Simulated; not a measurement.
# Ru2C: what a guessed cell relaxes into, part 2 of 2

Where does this trial cell of Ru2C go when cell and atoms are let free?

DFT PBE, scalar-relativistic, plane waves, PAW. The steps go on from the part before.

## Step 5: Full relaxation

The end of the coarse run is made exact in the group found at a tolerance of 0.06 Å and reduced to its primitive cell.

input.yaml reads:

```yaml
crystal:
  lattice:
    - [0.0, 2.5990272023, 2.5990272023]
    - [2.5990272023, 0.0, 2.5990272023]
    - [2.5990272023, 2.5990272023, 0.0]
  atoms:
    - { symbol: Ru, position: [0.25, 0.25, 0.25] }
    - { symbol: Ru, position: [0.75, 0.75, 0.75] }
    - { symbol: C, position: [0.0, 0.0, 0.0] }
basis:
  ecutwfc: 420
kpoints:
  mp_grid: { grid: [16, 16, 16] }
hamiltonian:
  xc: pbe
scf:
  occupations: { method: gaussian, width: 0.1 }
output:
  forces: true
  stress: true
  eigenvalues: true
relax:
  adjacent_minimum: "off"
  f_tol: 0.01
  max_steps: 80
  cell: { stress_tol: 0.05 }
```

Launch:

```
$ dft run input.yaml --threads 1 --pin off --max-ram 2560MiB --backend cpu --events-out ev --progress --plain --runs-dir out
```

What it wrote, cut to the lines that bear on the results:

```text
Warning: RAYON_NUM_THREADS=1 ignored (pool sized by the plan → 1); use --threads N
[...]
Pseudopotentials: kind: paw
Pseudopotential: Ru, paw, valence charge 16, recommended cutoff 420 eV (normal), Ru.paw
Pseudopotential: C, paw, valence charge 4, recommended cutoff 420 eV (normal), C.paw
Functional definition: PBE
[...]
Crystal: 3 atoms, lattice volume = 35.113 Å³
Basis set: ecut = 420 eV, 701 PW (Γ), exchange–correlation on 50×50×50 points (8 copies of the dense FFT grid, shifted against one another)
Bands: 22, of which v1, the nominal top of the filled ones, is band 18 counted from 1 (17 counted from 0)
Symmetry: 48 space group operations
Space group: Fm-3m (ITA 225), of the structure as read, at distance tolerance 3.3e-5 Å
k-points: 145 of 4096
[...]
SCF iter   1: F=—  HF=-12005.867598 eV  |F-HF|=—  |Δ(HF+E_count)|=         —  Δρ=5.27e-3  dr2=8.87e-3  ethr=1.77e-3  ⟨swp⟩=5.3  Hψ=13217  notcnv=0
[...]
  atom   2  Ru     0.00000000     0.00000000    -0.00000000
  atom   3  C     -0.00000000     0.00000000     0.00000000
[...]
--- Stress (GPa, compression-positive) ---
        0.047825       0.000000       0.000000
        0.000000       0.047825       0.000000
        0.000000       0.000000       0.047825
  P = ⅓ Tr σ = 0.0478 GPa (0.478 kbar)
--- Band table (eV; the first three rows and the last of 145) ---
[... band rows left out ...]
[...]
--- Relaxed structure (2 steps of the walk, 2 accepted, 1 SCFs on fresh bases) ---
  F+E_penalty+E_count = -12005.86690971 eV   max|allowed force component| = 7.710e-17 eV/Å   (the final SCF, on the basis selected at the relaxed cell)
  cell:  # Å, volume = 35.0848 Å³
    - [-3.821529024671692e-35, 2.59834207965612, 2.59834207965612]
    - [2.59834207965612, -8.279979553455335e-35, 2.59834207965612]
    - [2.59834207965612, 2.59834207965612, -1.082766556990313e-34]
  atoms:
    - { symbol: Ru, position: [0.25, 0.25, 0.25] }
    - { symbol: Ru, position: [0.75, 0.75, 0.75] }
    - { symbol: C, position: [3.5024751740620883e-35, -3.322366257856876e-35, -3.058635344842099e-35] }
```

It took 8.8 s on 1 thread of AMD EPYC 9R45 (Zen 5), shared host; peak memory 0.43 GiB.

Step by step:

```csv
step,E - E(step 1) (eV/cell),largest force component (eV/Å),pressure (GPa),volume (Å³)
1,0.0000,0.0000,-0.19,35.11
2,0.0000,0.0000,0.05,35.08
3,0.0000,0.0000,0.05,35.08
```

Step 1 is the start. Step 3 repeats the geometry before it on a plane-wave basis chosen anew for that cell, so its energy need not be comparable with the rows above.

Lengths and angles in the start's conventional setting:

|  | before | after | change |
| --- | --- | --- | --- |
| a (Å) | 5.198 | 5.197 | 0.0 % |
| b (Å) | 5.198 | 5.197 | 0.0 % |
| c (Å) | 5.198 | 5.197 | 0.0 % |
| volume (Å³/atom) | 11.70 | 11.69 | -0.1 % |
| shortest distance (Å) | 2.251 | 2.250 | 0.0 % |
| space group (0.01 Å) | Fm-3m | Fm-3m | same |

The run keeps the 48 symmetry operations of the start, so it could not have lowered the symmetry.

## Step 6: Variant: hubbard.sites [{species: Ru, l: d, u_eff: 8.0}], hubbard.double_counting fll

Changes to input.yaml since step 5:

```diff
@@ -15,2 +15,3 @@
   xc: pbe
+  hubbard: { sites: [{ species: Ru, l: d, u_eff: 8.0 }], double_counting: fll }
 scf:
@@ -19,4 +20,4 @@
   forces: true
+  eigenvalues: true
   stress: true
-  eigenvalues: true
 relax:
```

Launch:

```
$ dft run input.yaml --threads 1 --pin off --max-ram 2560MiB --backend cpu --events-out ev --progress --plain --runs-dir out
```

What it wrote, cut to the lines that bear on the results:

```text
Warning: RAYON_NUM_THREADS=1 ignored (pool sized by the plan → 1); use --threads N
Ru: projections on atomic orbitals take those of the free atom [Ar 3d10] 4s2 4p6 4d7 5s1, of charge +0.00 (hamiltonian.pseudopotentials.projection_atoms); the dataset's partial waves leave at most 8.1e-6 of an orbital's norm unspanned inside its sphere
C: projections on atomic orbitals take those of the free atom [He] 2s2 2p2, of charge +0.00 (hamiltonian.pseudopotentials.projection_atoms); the dataset's partial waves leave at most 3.7e-9 of an orbital's norm unspanned inside its sphere
[...]
Pseudopotentials: kind: paw
Pseudopotential: Ru, paw, valence charge 16, recommended cutoff 420 eV (normal), Ru.paw
Pseudopotential: C, paw, valence charge 4, recommended cutoff 420 eV (normal), C.paw
Functional definition: PBE
[...]
Crystal: 3 atoms, lattice volume = 35.113 Å³
[...]
  atom   3  C     -0.00000000    -0.00000000    -0.00000000
[...]
--- Stress (GPa, compression-positive) ---
       -0.014693      -0.000000      -0.000000
       -0.000000      -0.014693      -0.000000
       -0.000000      -0.000000      -0.014693
  P = ⅓ Tr σ = -0.0147 GPa (-0.147 kbar)
--- Band table (eV; the first three rows and the last of 145) ---
[... band rows left out ...]
[...]
Occupation matrices written to <dir>
--- Relaxed structure (3 steps of the walk, 3 accepted, 1 SCFs on fresh bases) ---
  F+E_penalty+E_count = -11990.05923397 eV   max|allowed force component| = 1.480e-16 eV/Å   (the final SCF, on the basis selected at the relaxed cell)
  cell:  # Å, volume = 34.7624 Å³
    - [2.826339174496772e-34, 2.590358584720885, 2.590358584720885]
    - [2.590358584720885, 3.3995685281975263e-34, 2.590358584720885]
    - [2.590358584720885, 2.590358584720885, 2.6113781668589895e-34]
  atoms:
    - { symbol: Ru, position: [0.25, 0.25, 0.25] }
    - { symbol: Ru, position: [0.75, 0.75, 0.75] }
    - { symbol: C, position: [2.078167432249971e-34, -1.9360100376737137e-34, -9.277217299891729e-35] }
```

Run time: 22 s. Hardware: 1 thread of AMD EPYC 9R45 (Zen 5), shared host; peak memory 0.51 GiB.

```csv
run,ending,energy change,pressure (GPa),gap (eV),force (eV/Å),cycles,time
step 5,converged,0,0.0,0.00,0.00,-,8.8 s
variant,converged,+5.27 eV/atom (U changed: no physical gain or loss),0.0,0.00,0.00,-,22 s
```

Changing the Hubbard U moves the energy by +5.27 eV/atom, and the final volume goes from 35.08 to 34.76 Å³. The U term adds an energy of its own, so the shift says nothing about which run is better. Cost: 22 s against 8.8 s.

## Step 7: What came out

The summary covers parts 1 to 2. Changes of volume or cell count from the first structure of part 1.

| quantity | value |
| --- | --- |
| symmetry at the end (tolerance 0.05 Å) | space group Fm-3m (No. 225) |
| conventional cell | a = 5.197 Å, b = 5.197 Å, c = 5.197 Å, α = 90.00°, β = 90.00°, γ = 90.00° |
| volume | 11.69 Å³/atom |
| energy over the elements | +0.82 eV/atom |
| gap on the mesh | none (metal) |

The space group Fm-3m (No. 225) is kept, and the volume per atom grows by 5.4 % from the first guess. The formation energy is positive, so the separate elements lie lower. No finished test with a distortion of lower symmetry is shown, so the end may be a saddle point. Other magnetic orders were not searched.
